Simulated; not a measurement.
# Ba2ScNbO6: a frozen normal mode, part 3 of 3

This session takes Ba2ScNbO6 and sets out to trace the energy along mode 4.

DFT PBE, scalar-relativistic, plane waves, PAW. The steps go on from the part before.

### 14 At x = 0.045 Å

Input file input.yaml:

```yaml
crystal:
  lattice:
    - [0.0, 4.143020456, 4.143020456]
    - [4.143020456, 0.0, 4.143020456]
    - [4.143020456, 4.143020456, 0.0]
  atoms:
    - { symbol: Ba, position: [0.25, 0.25, 0.25] }
    - { symbol: Ba, position: [0.75, 0.75, 0.75] }
    - { symbol: Sc, position: [0.5, 0.5, 0.5] }
    - { symbol: Nb, position: [0.0, 0.0, 0.0] }
    - { symbol: O, position: [0.7625877097, 0.2482739311, 0.2374122903] }
    - { symbol: O, position: [0.2374122903, 0.7517260689, 0.7625877097] }
    - { symbol: O, position: [0.2428431107, 0.7571568893, 0.2428431107] }
    - { symbol: O, position: [0.7571568893, 0.2428431107, 0.7571568893] }
    - { symbol: O, position: [0.2482739311, 0.2374122903, 0.7517260689] }
    - { symbol: O, position: [0.7517260689, 0.7625877097, 0.2482739311] }
basis:
  ecutwfc: 420
kpoints:
  mp_grid: { grid: [6, 6, 6] }
hamiltonian:
  xc: pbe
scf:
  occupations: { method: gaussian, width: 0.05 }
output:
  forces: true
  stress: true
  eigenvalues: true
```

On the command line:

```
> dft run input.yaml --threads 2 --pin off --max-ram 5120MiB --backend cpu --events-out ev --progress --plain --runs-dir out
```

Output (excerpt; [...] marks lines left out):

```text
Warning: RAYON_NUM_THREADS=2 ignored (pool sized by the plan → 2); use --threads N
[...]
Pseudopotentials: kind: paw
Pseudopotential: Ba, paw, valence charge 10, recommended cutoff 420 eV (normal), Ba.paw
Pseudopotential: Sc, paw, valence charge 11, recommended cutoff 420 eV (normal), Sc.paw
Pseudopotential: Nb, paw, valence charge 13, recommended cutoff 420 eV (normal), Nb.paw
Pseudopotential: O, paw, valence charge 6, recommended cutoff 420 eV (normal), O.paw
[...]
  atom   5  O     -0.00535464     0.00000000    -0.02113333
  atom   6  O      0.00535464    -0.00000000     0.02113333
  atom   7  O      0.00000000    -0.00251316     0.00000000
  atom   8  O     -0.00000000     0.00251316     0.00000000
[...]
--- Stress (GPa, compression-positive) ---
       -0.035240      -0.000000      -0.000000
        0.000000       0.021135       0.000000
        0.000000       0.000000      -0.035240
  P = ⅓ Tr σ = -0.0164 GPa (-0.164 kbar)
--- Band table (eV; the first three rows and the last of 36) ---
[...]
```

Wall time 9.8 s (2 threads of Arm Neoverse V1, shared host); peak memory 0.56 GiB.

### 15 At x = 0.015 Å

Input file input.yaml:

```yaml
crystal:
  lattice:
    - [0.0, 4.143020456, 4.143020456]
    - [4.143020456, 0.0, 4.143020456]
    - [4.143020456, 4.143020456, 0.0]
  atoms:
    - { symbol: Ba, position: [0.25, 0.25, 0.25] }
    - { symbol: Ba, position: [0.75, 0.75, 0.75] }
    - { symbol: Sc, position: [0.5, 0.5, 0.5] }
    - { symbol: Nb, position: [0.0, 0.0, 0.0] }
    - { symbol: O, position: [0.7589671628, 0.2446533842, 0.2410328372] }
    - { symbol: O, position: [0.2410328372, 0.7553466158, 0.7589671628] }
    - { symbol: O, position: [0.2428431107, 0.7571568893, 0.2428431107] }
    - { symbol: O, position: [0.7571568893, 0.2428431107, 0.7571568893] }
    - { symbol: O, position: [0.2446533842, 0.2410328372, 0.7553466158] }
    - { symbol: O, position: [0.7553466158, 0.7589671628, 0.2446533842] }
basis:
  ecutwfc: 420
kpoints:
  mp_grid: { grid: [6, 6, 6] }
hamiltonian:
  xc: pbe
scf:
  occupations: { method: gaussian, width: 0.05 }
output:
  forces: true
  stress: true
  eigenvalues: true
```

On the command line:

```
> dft run input.yaml --threads 2 --pin off --max-ram 5120MiB --backend cpu --events-out ev --progress --plain --runs-dir out
```

Output (excerpt; [...] marks lines left out):

```text
Warning: RAYON_NUM_THREADS=2 ignored (pool sized by the plan → 2); use --threads N
[...]
[... 5 set-up lines as earlier in the session ...]
[...]
  atom   5  O     -0.00076730     0.00000000    -0.00680539
  atom   6  O      0.00076730     0.00000000     0.00680539
  atom   7  O     -0.00000000    -0.00045082     0.00000000
  atom   8  O      0.00000000     0.00045082     0.00000000
[...]
--- Stress (GPa, compression-positive) ---
       -0.007317       0.000000       0.000000
        0.000000      -0.001055       0.000000
       -0.000000       0.000000      -0.007317
  P = ⅓ Tr σ = -0.0052 GPa (-0.052 kbar)
--- Band table (eV; the first three rows and the last of 36) ---
[...]
```

Run time: 10 s. Hardware: 2 threads of Arm Neoverse V1, shared host; peak memory 0.56 GiB.

### 16 Variant: ecutwfc 700 eV

input.yaml, as its differences from that of step 15:

```diff
@@ -17,3 +17,3 @@
 basis:
-  ecutwfc: 420
+  ecutwfc: "700 eV"
 kpoints:
@@ -26,3 +26,3 @@
   forces: true
+  eigenvalues: true
   stress: true
-  eigenvalues: true
```

On the command line:

```
> dft run input.yaml --threads 2 --pin off --max-ram 5120MiB --backend cpu --events-out ev --progress --plain --runs-dir out
```

Output:

```text
Warning: RAYON_NUM_THREADS=2 ignored (pool sized by the plan → 2); use --threads N
[... 11 set-up lines as earlier in the session ...]
Crystal: 10 atoms, lattice volume = 142.227 Å³
Basis set: ecut = 700 eV, 5961 PW (Γ), exchange–correlation on 108×108×108 points (8 copies of the dense FFT grid, shifted against one another)
Bands: 50, of which v1, the nominal top of the filled ones, is band 40 counted from 1 (39 counted from 0)
Symmetry: 8 space group operations
Space group: I4/m (ITA 87), of the structure as read, at distance tolerance 5.2e-5 Å
k-points: 36 of 216
[... 12 set-up lines as earlier in the session ...]
SCF iter   1: F=—  HF=-22008.214092 eV  |F-HF|=—  |Δ(HF+E_count)|=         —  Δρ=1.06e-3  dr2=1.10e-3  ethr=1.77e-3  ⟨swp⟩=7.1  Hψ=7560  notcnv=0  defer=12
preconditioner: auto → Resta (q_TF=auto, 2.479 Å⁻¹)  ε∞=5.2  [insulator: Δε(μ)=2.739 eV  Ē_g=11.730 eV  σ=0.050 eV  W_gap=1.00  n_scr=26 (ndim 8)  ℏωp=24.1 eV  f_vac=0.000  D(μ)=0.00/eV (n_scr^D=0)  ε∞_Penn≈5.2]
SCF iter   2: F=—  HF=-22008.216186 eV  |F-HF|=—  |Δ(HF+E_count)|=   2.09e-3  Δρ=5.86e-4  dr2=4.82e-4  ethr=1.37e-6  ⟨swp⟩=2.7  Hψ=3788  notcnv=0  defer=41
SCF iter   3: F=—  HF=-22008.216265 eV  |F-HF|=—  |Δ(HF+E_count)|=   7.96e-5  Δρ=2.67e-4  dr2=6.13e-5  ethr=6.02e-7  ⟨swp⟩=2.0  Hψ=3024  notcnv=0  defer=17
automatic band count: iteration 3 solves 49 bands in place of 50: the levels show a gap, and the empty bands left out lie too high to hold charge; the band table lists the bands solved (type scf.n_extra_bands for more)
SCF iter   4: F=—  HF=-22008.216170 eV  |F-HF|=—  |Δ(HF+E_count)|=   9.48e-5  Δρ=7.27e-5  dr2=4.53e-6  ethr=7.67e-8  ⟨swp⟩=2.0  Hψ=2326  notcnv=0  defer=17
iter 5 did not close the SCF: its close was put off for the readings that it lacked (scf_convergence_deferred on its scf_iter line)
SCF iter   5: F=-22008.216170 eV  HF=-22008.216170 eV  |F-HF|=4.22e-8  |Δ(HF+E_count)|=   5.81e-7  Δρ=9.68e-6  dr2=8.57e-8  ethr=5.66e-9  ⟨swp⟩=2.1  Hψ=2370  notcnv=0  defer=17
SCF iter   6: F=-22008.216170 eV  HF=-22008.216170 eV  |F-HF|=3.63e-9  |Δ(HF+E_count)|=   5.95e-8  Δρ=1.66e-6  dr2=3.42e-9  ethr=1.07e-10  ⟨swp⟩=8.2  Hψ=7852  notcnv=0
SCF 1 converged in 6 iterations: F = -22008.216170 eV  dr2 = 3.42e-9
SCF converged after 6 iterations
Free energy (F): -22008.216170 eV
Harris-Foulkes:  -22008.216170 eV  (|F-HF|=3.63e-9)
Internal energy: -22008.216170 eV  (E = F + TS)
E sigma→0 (E₀):  -22008.216170 eV
Fermi energy:    11.017219 eV
--- Per-component energies (eV) ---
  E_band       = -255.775964
  E_kinetic    = 2048.350715
  E_local      = -4238.357804  (includes V_loc(G=0)·N_el)
  E_nonlocal   = 593.488283
  E_hartree    = 1516.343396
  E_xc         = -1066.578206
  E_vxc        = -1188.511234  (∫ρ·V_xc dr)
  E_paw        = -15424.632592  (= ΣΔE_a)
  E_vpaw       = -503.436229  (= ΣTr[D̂ρ^β])
  E_aug_tail   = 0.001502  (compensation charges beyond the density's cutoff)
  E_ewald      = -5436.831463
  E_smearing   = -0.000000  (= −TS)
  E_closure    = -0.000000  (closes the sum)
  Σ components = -22008.216170   (vs F -22008.216170, Δ=0.00e0)
--- Forces (eV/Å), atoms counted from 1 ---
  atom   1  Ba     0.00000000     0.00000000     0.00000000
  atom   2  Ba     0.00000000     0.00000000     0.00000000
  atom   3  Sc     0.00000000     0.00000000    -0.00000000
  atom   4  Nb    -0.00000000     0.00000000     0.00000000
  atom   5  O     -0.00081477     0.00000000    -0.00690018
  atom   6  O      0.00081477     0.00000000     0.00690018
  atom   7  O      0.00000000    -0.00049876     0.00000000
  atom   8  O      0.00000000     0.00049876     0.00000000
  atom   9  O      0.00690018     0.00000000    -0.00081477
  atom  10  O     -0.00690018     0.00000000     0.00081477
  max |Σ_I F_I| component: 2.60e-18 eV/Å
--- Stress (GPa, compression-positive) ---
       -0.003934       0.000000       0.000000
       -0.000000       0.002320       0.000000
       -0.000000       0.000000      -0.003934
  P = ⅓ Tr σ = -0.0018 GPa (-0.018 kbar)
--- Band table (eV; the first three rows and the last of 36) ---
  k-point 0: bands = ["-44.9042", "-37.7386", "-21.0546", "-21.0545", "-21.0545", "-16.4454", "-16.4453", "-16.4453", "-15.3896", "-15.2329", "-6.9011", "-6.4832", "-6.4832", "-5.8724", "-5.8724", "-5.8723", "-1.0773", "-1.0773", "-1.0768", "-0.5432", "-0.5430", "-0.5430", "5.8251", "5.8552", "5.8554", "6.9948", "6.9948", "6.9950", "7.8350", "7.8350", "7.8352", "8.6254", "8.6255", "8.6255", "9.4141", "9.4141", "9.4143", "9.6473", "9.6479", "9.6479", "12.3866", "12.3866", "12.3867", "14.5352", "14.5369", "15.5054", "15.5113", "15.5113", "15.6284"]
  k-point 1: bands = ["-44.9042", "-37.7386", "-21.0549", "-21.0545", "-21.0545", "-16.4486", "-16.4458", "-16.4457", "-15.3731", "-15.2414", "-6.8831", "-6.4633", "-6.4629", "-5.9834", "-5.9079", "-5.9074", "-1.0109", "-1.0105", "-0.9101", "-0.5455", "-0.5454", "-0.4637", "5.9482", "5.9483", "5.9768", "6.8061", "6.9753", "6.9761", "7.5882", "7.7882", "7.7884", "8.3771", "8.3785", "8.6845", "9.0447", "9.2530", "9.2553", "9.5004", "9.5035", "9.5751", "12.6050", "12.6509", "12.6521", "14.8745", "14.8760", "15.2511", "15.3119", "15.3135", "15.9059"]
  k-point 2: bands = ["-44.9042", "-37.7386", "-21.0558", "-21.0545", "-21.0544", "-16.4546", "-16.4466", "-16.4466", "-15.3351", "-15.2634", "-6.8133", "-6.4143", "-6.4128", "-6.2312", "-5.9881", "-5.9865", "-0.8502", "-0.8497", "-0.5770", "-0.5763", "-0.5501", "-0.3119", "6.1702", "6.1705", "6.1872", "6.6721", "6.9294", "6.9317", "7.0639", "7.6512", "7.6524", "7.9594", "7.9632", "8.2698", "8.8456", "8.9937", "9.0014", "9.2001", "9.2109", "9.3869", "13.1239", "13.1531", "13.1562", "14.8937", "14.8959", "14.9328", "15.7405", "15.7420", "16.6226"]
  k-point 35: bands = ["-44.9042", "-37.7386", "-21.0567", "-21.0550", "-21.0550", "-16.4573", "-16.4459", "-16.4459", "-15.3047", "-15.2751", "-7.0572", "-6.6666", "-6.4596", "-5.9972", "-5.9972", "-5.8429", "-0.6135", "-0.6135", "-0.4479", "-0.4479", "-0.3113", "-0.3082", "5.4233", "5.7583", "5.8432", "6.2583", "6.8346", "6.8346", "7.4634", "7.4634", "7.8336", "7.9731", "8.1972", "8.1972", "8.4551", "8.7376", "8.7376", "9.0665", "9.0665", "9.6007", "12.4746", "13.9470", "13.9470", "15.0159", "15.0159", "15.3344", "15.6162", "16.0079", "16.3292"]
```

Run time: 20 s. Hardware: 2 threads of Arm Neoverse V1, shared host; peak memory 0.86 GiB.

| run | ending | energy change | pressure (GPa) | gap (eV) | force (eV/Å) | cycles | time |
| --- | --- | --- | --- | --- | --- | --- | --- |
| step 15 | converged | 0 | 0.0 | 2.74 | 0.01 | 6 | 10 s |
| variant | converged | -3.8 meV/atom | 0.0 | 2.74 | 0.01 | 6 | 20 s |

Changing the cutoff moves the energy by -3.8 meV/atom. More plane waves (700 against 420 eV) lower the energy, so the reference carries about that much basis error. Cost: 20 s against 10 s.

### 17 The scan collected

Collected from the runs (energy zero: the undisturbed cell):

```csv
x (Å),ΔE (meV/cell),force along the mode (eV/Å),pressure (GPa),gap on the mesh (eV)
-0.120,14.8,0.277,-0.1,2.77
-0.060,3.4,0.116,0.0,2.75
0.000,0.0,0.000,0.0,2.74
0.015,0.2,-0.027,0.0,2.74
0.030,0.8,-0.055,0.0,2.74
0.045,1.9,-0.084,0.0,2.74
0.075,5.4,-0.150,0.0,2.75
0.090,7.9,-0.188,-0.1,2.76
0.105,11.0,-0.230,-0.1,2.76
```

Not run, since symmetry makes them alike: 0.120 repeats -0.120, -0.090 repeats 0.090, 0.060 repeats -0.060, -0.030 repeats 0.030. Energy, pressure and gap are the same there.

### 18 Results

This closing draws on all 3 parts.

| quantity | value |
| --- | --- |
| harmonic wavenumber of the mode | 88 cm⁻¹ |
| the same from the force at an amplitude of 0.015 Å | 88 cm⁻¹ |
| step 5, run with mixing.algorithm broyden, mixing.beta 0.7, mixing.ndim 8, preconditioner kerker_dos, lower_state_search light (against step 4) | 0.0 meV/atom |
| step 7, run with hubbard.sites [{species: Sc, l: d, u_eff: 1.0}], hubbard.double_counting fll (against step 6) | +63.4 meV/atom; the gap on the mesh goes from 2.76 to 2.83 eV; the largest force goes from 0.05 to 0.08 eV/Å |
| step 9, run with hubbard.sites [{species: Sc, l: d, u_eff: 8.0}], hubbard.double_counting fll, mixing.algorithm broyden, mixing.beta 0.1, mixing.ndim 2 (against step 8) | +454.6 meV/atom; the pressure goes from 0.0 to 2.6 GPa; the gap on the mesh goes from 2.75 to 3.29 eV |
| step 13, run with mp_grid.shift [0.5, 0.5, 0.5] (against step 12) | 0.0 meV/atom; the gap on the mesh goes from 2.75 to 2.83 eV |
| step 16, run with ecutwfc 700 eV (against step 15) | -3.8 meV/atom |

The force at the smallest amplitude gives 88 cm⁻¹ against 88 cm⁻¹ from the phonon run, so the curve is close to a parabola there. The undisturbed cell stays the lowest of the sampled points. The gap on the mesh stays between 2.74 and 2.77 eV.
